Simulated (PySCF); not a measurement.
# BrCl: from the state search to spectroscopic constants, part 1 of 2

What are the lowest state that PBE0 finds, the bond length, vibrational wavenumber and bond energy of BrCl, and how much do these hang on the method?

Program: PySCF 2.14.0. Level of theory: Br cc-pVDZ-PP with ECP10, Cl cc-pV(D+d)Z, scalar-relativistic core potentials. These are calculated values, not measurements.

**What was measured.**

Huber and Herzberg, Constants of Diatomic Molecules, 1979 reports, for the gas: bond length Re 2.13606 Å; harmonic wavenumber ωe 444.276 cm⁻¹.

The runs below are set against these values where they give the same quantity.

**1. Set-up**

The job is set up so:

```
atoms                         : Br, Cl
charge                        : 0
basis                         : Br cc-pVDZ-PP with ECP10, Cl cc-pV(D+d)Z
Hamiltonian                   : scalar-relativistic core potentials
basis functions               : 46
electrons treated             : 42
masses in u                   : 78.9183, 34.9689
levels                        : PBE0, PBE, r²SCAN, PW91, BHandHLYP, MN15, LC-ωPBE, HF, MP2, SCS-MP2, CCSD, CCSD(T)
grid                          : 80 radial by 434 angular points
occupations                   : held fixed by the projection of orbital angular momentum
dissociation limit            : Br + Cl, each in its ground configuration
starting distance in angstrom : 2.085
values of 2S to try           : 0, 2
```

The run is started by

```bash
$ OMP_NUM_THREADS=1 python dia.py task.json out
```

The job searches for the state first and then visits each distance with every level. Its results follow level by level.

**2. Which determinant to follow**

Unrestricted PBE0 solutions at 2.085 Å, counted from the lowest. The search isn't exhaustive.

```csv
2Ms+1,unpaired,term,E (eV),⟨S²⟩,⟨Lz²⟩,μ (D)
1,none,¹Σ⁺,0.00,0.00,0.00,-0.60
3,"σ ↑, π ↑",³Π,2.72,2.00,1.00,-0.53
1,"σ ↑, π ↓",not assigned,2.99,1.01,1.00,-0.50
3,π ↑↑,³Σ⁻,6.45,2.00,0.00,-0.28
3,σ ↑↑,³Σ⁺,6.60,2.00,0.00,0.41
1,π ↑↓,not assigned,6.70,1.01,2.01,-0.23
1,none,not assigned,7.56,0.00,2.00,-0.17
```

7 of 11 solutions are listed, lowest first.

A term symbol stands only where ⟨S²⟩ and ⟨Lz²⟩ are near those of a pure state. A positive dipole means Br(−)Cl(+).

The most promising solutions are followed along the bond (rough minima from three points):

```csv
2Ms+1,unpaired,R at minimum (Å),energy at minimum (eV)
1,none,2.16,0.00
3,"σ ↑, π ↑",not bracketed,≤ 1.95
```

The search made 12 SCF attempts at the starting distance; with the short scans it took 8.1 s of wall time (1 thread, shared host).

**3. First curve: PBE0**

State followed: ¹Σ⁺ (singlet), closed shell. The scan is laid around 2.156 Å.

The SCF at the reference distance, 2.156 Å, printed:

```text
******** <class 'pyscf.dft.uks_symm.SymAdaptedUKS'> ********
method = SymAdaptedUKS
initial guess = minao
damping factor = 0
level_shift factor = 0
DIIS = <class 'pyscf.scf.diis.CDIIS'>
diis_start_cycle = 1
diis_space = 10
diis_damp = 0
SCF conv_tol = 1e-09
SCF conv_tol_grad = None
SCF max_cycles = 60
direct_scf = False
max_memory 909 MB (current use 264 MB)
number electrons alpha = 21  beta = 21
XC library pyscf.dft.libxc version 7.0.0
    S. Lehtola, C. Steigemann, M. J.T. Oliveira, and M. A.L. Marques.,  SoftwareX 7, 1–5 (2018)
XC functionals = PBE0
    C. Adamo and V. Barone.,  J. Chem. Phys. 110, 6158 (1999)
    M. Ernzerhof and G. E. Scuseria.,  J. Chem. Phys. 110, 5029 (1999)
small_rho_cutoff = 0
Overwritten attributes  get_hcore get_j get_jk get_occ get_k  of <class 'pyscf.dft.uks_symm.SymAdaptedUKS'>
Set gradient conv threshold to 3.16228e-05
init E= -876.814349163131
cycle= 1 E= -876.834652370044  delta_E= -0.0203  |g|= 0.0236  |ddm|= 0.0985
cycle= 2 E= -876.834702274723  delta_E= -4.99e-05  |g|= 0.022  |ddm|= 0.045
cycle= 3 E= -876.834930714832  delta_E= -0.000228  |g|= 0.0017  |ddm|= 0.0258
cycle= 4 E= -876.834932140995  delta_E= -1.43e-06  |g|= 0.000693  |ddm|= 0.00509
cycle= 5 E= -876.834932440604  delta_E= -3e-07  |g|= 0.000116  |ddm|= 0.00158
cycle= 6 E= -876.834932448183  delta_E= -7.58e-09  |g|= 1.07e-05  |ddm|= 0.000279
cycle= 7 E= -876.834932448236  delta_E= -5.35e-11  |g|= 6.25e-07  |ddm|= 1.42e-05
Extra cycle  E= -876.834932448237  delta_E= -3.41e-13  |g|= 5.88e-07  |ddm|= 1.58e-06
converged SCF energy = -876.834932448237  <S^2> = -1.4210855e-14  2S+1 = 1
```

The curve and what changes along it:

```csv
R (Å),E (eV),μ (D),Mulliken charge of Br (e),Mayer bond order,⟨S²⟩,HOMO (eV),LUMO (eV)
1.8542,1.2828,-0.31,0.05,1.07,0.00,-7.58,-0.87
1.9404,0.5582,-0.43,0.06,1.05,0.00,-7.83,-1.72
2.0266,0.1702,-0.54,0.07,1.04,0.00,-8.05,-2.50
2.0913,0.0361,-0.61,0.08,1.03,0.00,-8.19,-3.04
2.1560,0.0000,-0.67,0.08,1.02,0.00,-8.33,-3.54
2.2207,0.0371,-0.73,0.08,1.02,0.00,-8.45,-4.00
2.3069,0.1673,-0.79,0.08,1.01,0.00,-8.60,-4.55
2.4147,0.4139,-0.86,0.08,1.01,0.00,-8.75,-5.14
2.5441,0.7747,-0.93,0.08,1.01,0.00,-8.90,-5.73
2.7166,1.2880,-0.99,0.08,1.01,0.00,-9.05,-6.35
```

Constants from the curve: Re = 2.152 Å, ωe = 445 cm⁻¹, ωexe = 1.51 cm⁻¹, αe = 0.000704 cm⁻¹, Be = 0.1502 cm⁻¹, De = 2.24 eV, μ = -0.67 D.

Orbitals nearest the gap at 2.156 Å:

```csv
spin,orbital,ε (eV),filled,made of
both,σ,-25.22,yes,"Cl s 51 %, Br s 42 %"
both,σ,-21.40,yes,"Br s 53 %, Cl s 44 %"
both,σ,-12.62,yes,"Cl p 51 %, Br p 41 %"
both,π,-10.83,yes,"Cl p 61 %, Br p 38 %"
both,π,-10.83,yes,"Cl p 61 %, Br p 38 %"
both,π,-8.33,yes,"Br p 62 %, Cl p 38 %"
both,π,-8.33,yes,"Br p 62 %, Cl p 38 %"
both,σ,-3.54,no,"Br p 55 %, Cl p 42 %"
both,σ,9.20,no,"Br p 65 %, Cl d 20 %, Br d 18 %"
both,π,11.41,no,Br p 89 %
```

Polarisability there: 40.3 bohr³ along the bond, 13.6 across it. Without diffuse functions these come out too small, above all across the bond.

**4. Orbitals, density and potential**

Orbitals, density, ELF and potential are computed afterwards from the orbital file.

Frontier orbitals at PBE0, with the share of their density that lies nearest to each atom:

```csv
orbital,energy (eV),lies on
HOMO,-8.33,Br1 62 %; Cl2 38 %
LUMO,-3.54,Br1 54 %; Cl2 46 %
```

ELF in a plane through or near 2 of the atoms.

Ten even steps from ' ' (0.00) to '@' (0.91):
```
                                                        
              ..::::::..                                
          ..::==++++==--..        ..::::::..            
          ::==**####**++::    ..--==++++==::..          
        ..--++##%%%%##**--    ..==++##**++--..          
        ..==**%%@@@@@@%%++::..==##%%@@%%##++::..        
        ..==##@@@@@@@@%%##--::**@@@@@@@@@@**--..        
        ..==##%%**====++**====##%%%%%%@@@@##==..        
        ..--**++::++==----**####::::::==%%##==..        
        ..--++--++++##**..**%%++--****--****--..        
        ..--++--++++##**..**%%++::####--****--..        
        ..--**++::++==::--**####::....==%%##==..        
        ..==##%%**====++**====##%%%%%%@@@@##==..        
        ..==##@@@@@@@@%%##--::**@@@@@@@@@@**--..        
        ..==**%%@@@@@@%%++::..==##%%@@%%##++::..        
        ..--++##%%%%##**--    ..==++##**++--..          
          ::==**####**++::    ..--==++++==::..          
          ..::==++++==--..        ..::::::..            
              ..::::::..                                
                                                        
```
The map spans 7.4 Å across and 5.2 Å up, centred on the molecule. Atoms in the plane (x, y in Å): Br1 (-1.1, 0.0), Cl2 (1.1, 0.0).

On the surface of density 0.002 e/bohr³ the electrostatic potential runs, from the 1st to the 99th percentile, from -0.28 V near Cl2 to 1.93 V near Br1.

Core electrons inside the core potentials are missing from the density.

**5. Higher solutions at PBE0**

State 2: ³Π (triplet), unpaired electrons σ ↑, π ↑, an excited solution.

The SCF at the reference distance, 2.156 Å, printed:

```text
[... 13 set-up lines left out, the same as in an earlier log ...]
max_memory 909 MB (current use 298 MB)
number electrons alpha = 22  beta = 20
[... 7 set-up lines left out, the same as in an earlier log ...]
init E= -876.739381085661
cycle= 1 E= -876.749200024697  delta_E= -0.00982  |g|= 0.0146  |ddm|= 0.171
cycle= 2 E= -876.74924905113  delta_E= -4.9e-05  |g|= 0.0128  |ddm|= 0.0804
cycle= 3 E= -876.749325237048  delta_E= -7.62e-05  |g|= 0.00461  |ddm|= 0.0327
cycle= 4 E= -876.749338277563  delta_E= -1.3e-05  |g|= 0.00119  |ddm|= 0.0114
cycle= 5 E= -876.749339243789  delta_E= -9.66e-07  |g|= 0.000292  |ddm|= 0.00264
cycle= 6 E= -876.74933929309  delta_E= -4.93e-08  |g|= 3.39e-05  |ddm|= 0.000417
cycle= 7 E= -876.749339294409  delta_E= -1.32e-09  |g|= 8.76e-06  |ddm|= 0.000105
cycle= 8 E= -876.74933929447  delta_E= -6.1e-11  |g|= 1.73e-06  |ddm|= 1.86e-05
Extra cycle  E= -876.749339294469  delta_E= 1.48e-12  |g|= 1.82e-06  |ddm|= 6.35e-06
converged SCF energy = -876.749339294469  <S^2> = 2.0037938  2S+1 = 3.0025281
```

Re = 2.527 Å, ωe = 268.3 cm⁻¹, ωexe = 1.13 cm⁻¹, αe = 0.000629 cm⁻¹, Be = 0.1089 cm⁻¹, μ = -0.98 D. Its minimum lies 1.58 eV above that of the lowest state.

Energy (eV) from the lowest point of the lowest state:

```csv
R (Å),lowest,state 2
1.854,1.283,5.491
1.940,0.558,4.172
2.027,0.170,3.232
2.091,0.036,2.716
2.156,0.000,2.329
2.221,0.037,2.045
2.307,0.167,1.793
2.415,0.414,1.629
2.544,0.775,1.582
2.717,1.288,1.671
```

**6. PBE (GGA)**

The SCF at the reference distance, 2.156 Å, printed:

```text
[... 13 set-up lines left out, the same as in an earlier log ...]
max_memory 909 MB (current use 281 MB)
[... 3 set-up lines left out, the same as in an earlier log ...]
XC functionals = PBE
    J. P. Perdew, K. Burke, and M. Ernzerhof.,  Phys. Rev. Lett. 77, 3865 (1996)
    J. P. Perdew, K. Burke, and M. Ernzerhof.,  Phys. Rev. Lett. 78, 1396 (1997)
    J. P. Perdew, K. Burke, and M. Ernzerhof.,  Phys. Rev. Lett. 77, 3865 (1996)
    J. P. Perdew, K. Burke, and M. Ernzerhof.,  Phys. Rev. Lett. 78, 1396 (1997)
[... 2 set-up lines left out, the same as in an earlier log ...]
init E= -876.824977433473
cycle= 1 E= -876.826112054498  delta_E= -0.00113  |g|= 0.0123  |ddm|= 0.113
cycle= 2 E= -876.826104107315  delta_E= 7.95e-06  |g|= 0.00954  |ddm|= 0.0259
cycle= 3 E= -876.826127990281  delta_E= -2.39e-05  |g|= 0.00558  |ddm|= 0.0262
cycle= 4 E= -876.82614948212  delta_E= -2.15e-05  |g|= 0.00108  |ddm|= 0.0122
cycle= 5 E= -876.826150056838  delta_E= -5.75e-07  |g|= 0.000129  |ddm|= 0.00143
cycle= 6 E= -876.826150065414  delta_E= -8.58e-09  |g|= 3.24e-05  |ddm|= 0.000383
cycle= 7 E= -876.826150066115  delta_E= -7.01e-10  |g|= 1.55e-06  |ddm|= 7.32e-05
Extra cycle  E= -876.826150066116  delta_E= -4.55e-13  |g|= 1.24e-06  |ddm|= 5.68e-06
converged SCF energy = -876.826150066116  <S^2> = -1.0658141e-14  2S+1 = 1
```

Re = 2.182 Å, ωe = 416 cm⁻¹, ωexe = 1.56 cm⁻¹, αe = 0.000739 cm⁻¹, Be = 0.1462 cm⁻¹, De = 2.52 eV, μ = -0.65 D. 6.8 s of CPU time for 12 points, integrals apart.

**7. r²SCAN**

The SCF at the reference distance, 2.156 Å, printed:

```text
[... 17 set-up lines left out, the same as in an earlier log ...]
XC functionals = R2SCAN
    J. W. Furness, A. D. Kaplan, J. Ning, J. P. Perdew, and J. Sun.,  J. Phys. Chem. Lett. 11, 8208-8215 (2020)
    J. W. Furness, A. D. Kaplan, J. Ning, J. P. Perdew, and J. Sun.,  J. Phys. Chem. Lett. 11, 9248-9248 (2020)
    J. W. Furness, A. D. Kaplan, J. Ning, J. P. Perdew, and J. Sun.,  J. Phys. Chem. Lett. 11, 8208-8215 (2020)
    J. W. Furness, A. D. Kaplan, J. Ning, J. P. Perdew, and J. Sun.,  J. Phys. Chem. Lett. 11, 9248-9248 (2020)
[... 2 set-up lines left out, the same as in an earlier log ...]
init E= -876.862171221874
cycle= 1 E= -876.862994654799  delta_E= -0.000823  |g|= 0.0127  |ddm|= 0.105
cycle= 2 E= -876.862731432032  delta_E= 0.000263  |g|= 0.0229  |ddm|= 0.0699
cycle= 3 E= -876.863097767663  delta_E= -0.000366  |g|= 0.00162  |ddm|= 0.0476
cycle= 4 E= -876.863098653963  delta_E= -8.86e-07  |g|= 0.000184  |ddm|= 0.00238
cycle= 5 E= -876.863098670239  delta_E= -1.63e-08  |g|= 4.33e-05  |ddm|= 0.000609
cycle= 6 E= -876.863098671284  delta_E= -1.05e-09  |g|= 1.64e-05  |ddm|= 8.35e-05
cycle= 7 E= -876.863098671419  delta_E= -1.36e-10  |g|= 5.11e-07  |ddm|= 1.92e-05
Extra cycle  E= -876.863098671417  delta_E= 2.39e-12  |g|= 1.01e-06  |ddm|= 2.81e-06
converged SCF energy = -876.863098671417  <S^2> = -7.1054274e-15  2S+1 = 1
```

Re = 2.167 Å, ωe = 428 cm⁻¹, ωexe = 1.51 cm⁻¹, αe = 0.000722 cm⁻¹, Be = 0.1481 cm⁻¹, De = 2.30 eV, μ = -0.66 D. 9.4 s of CPU time for 12 points, integrals apart.

(Continued in part 2 of 2.)
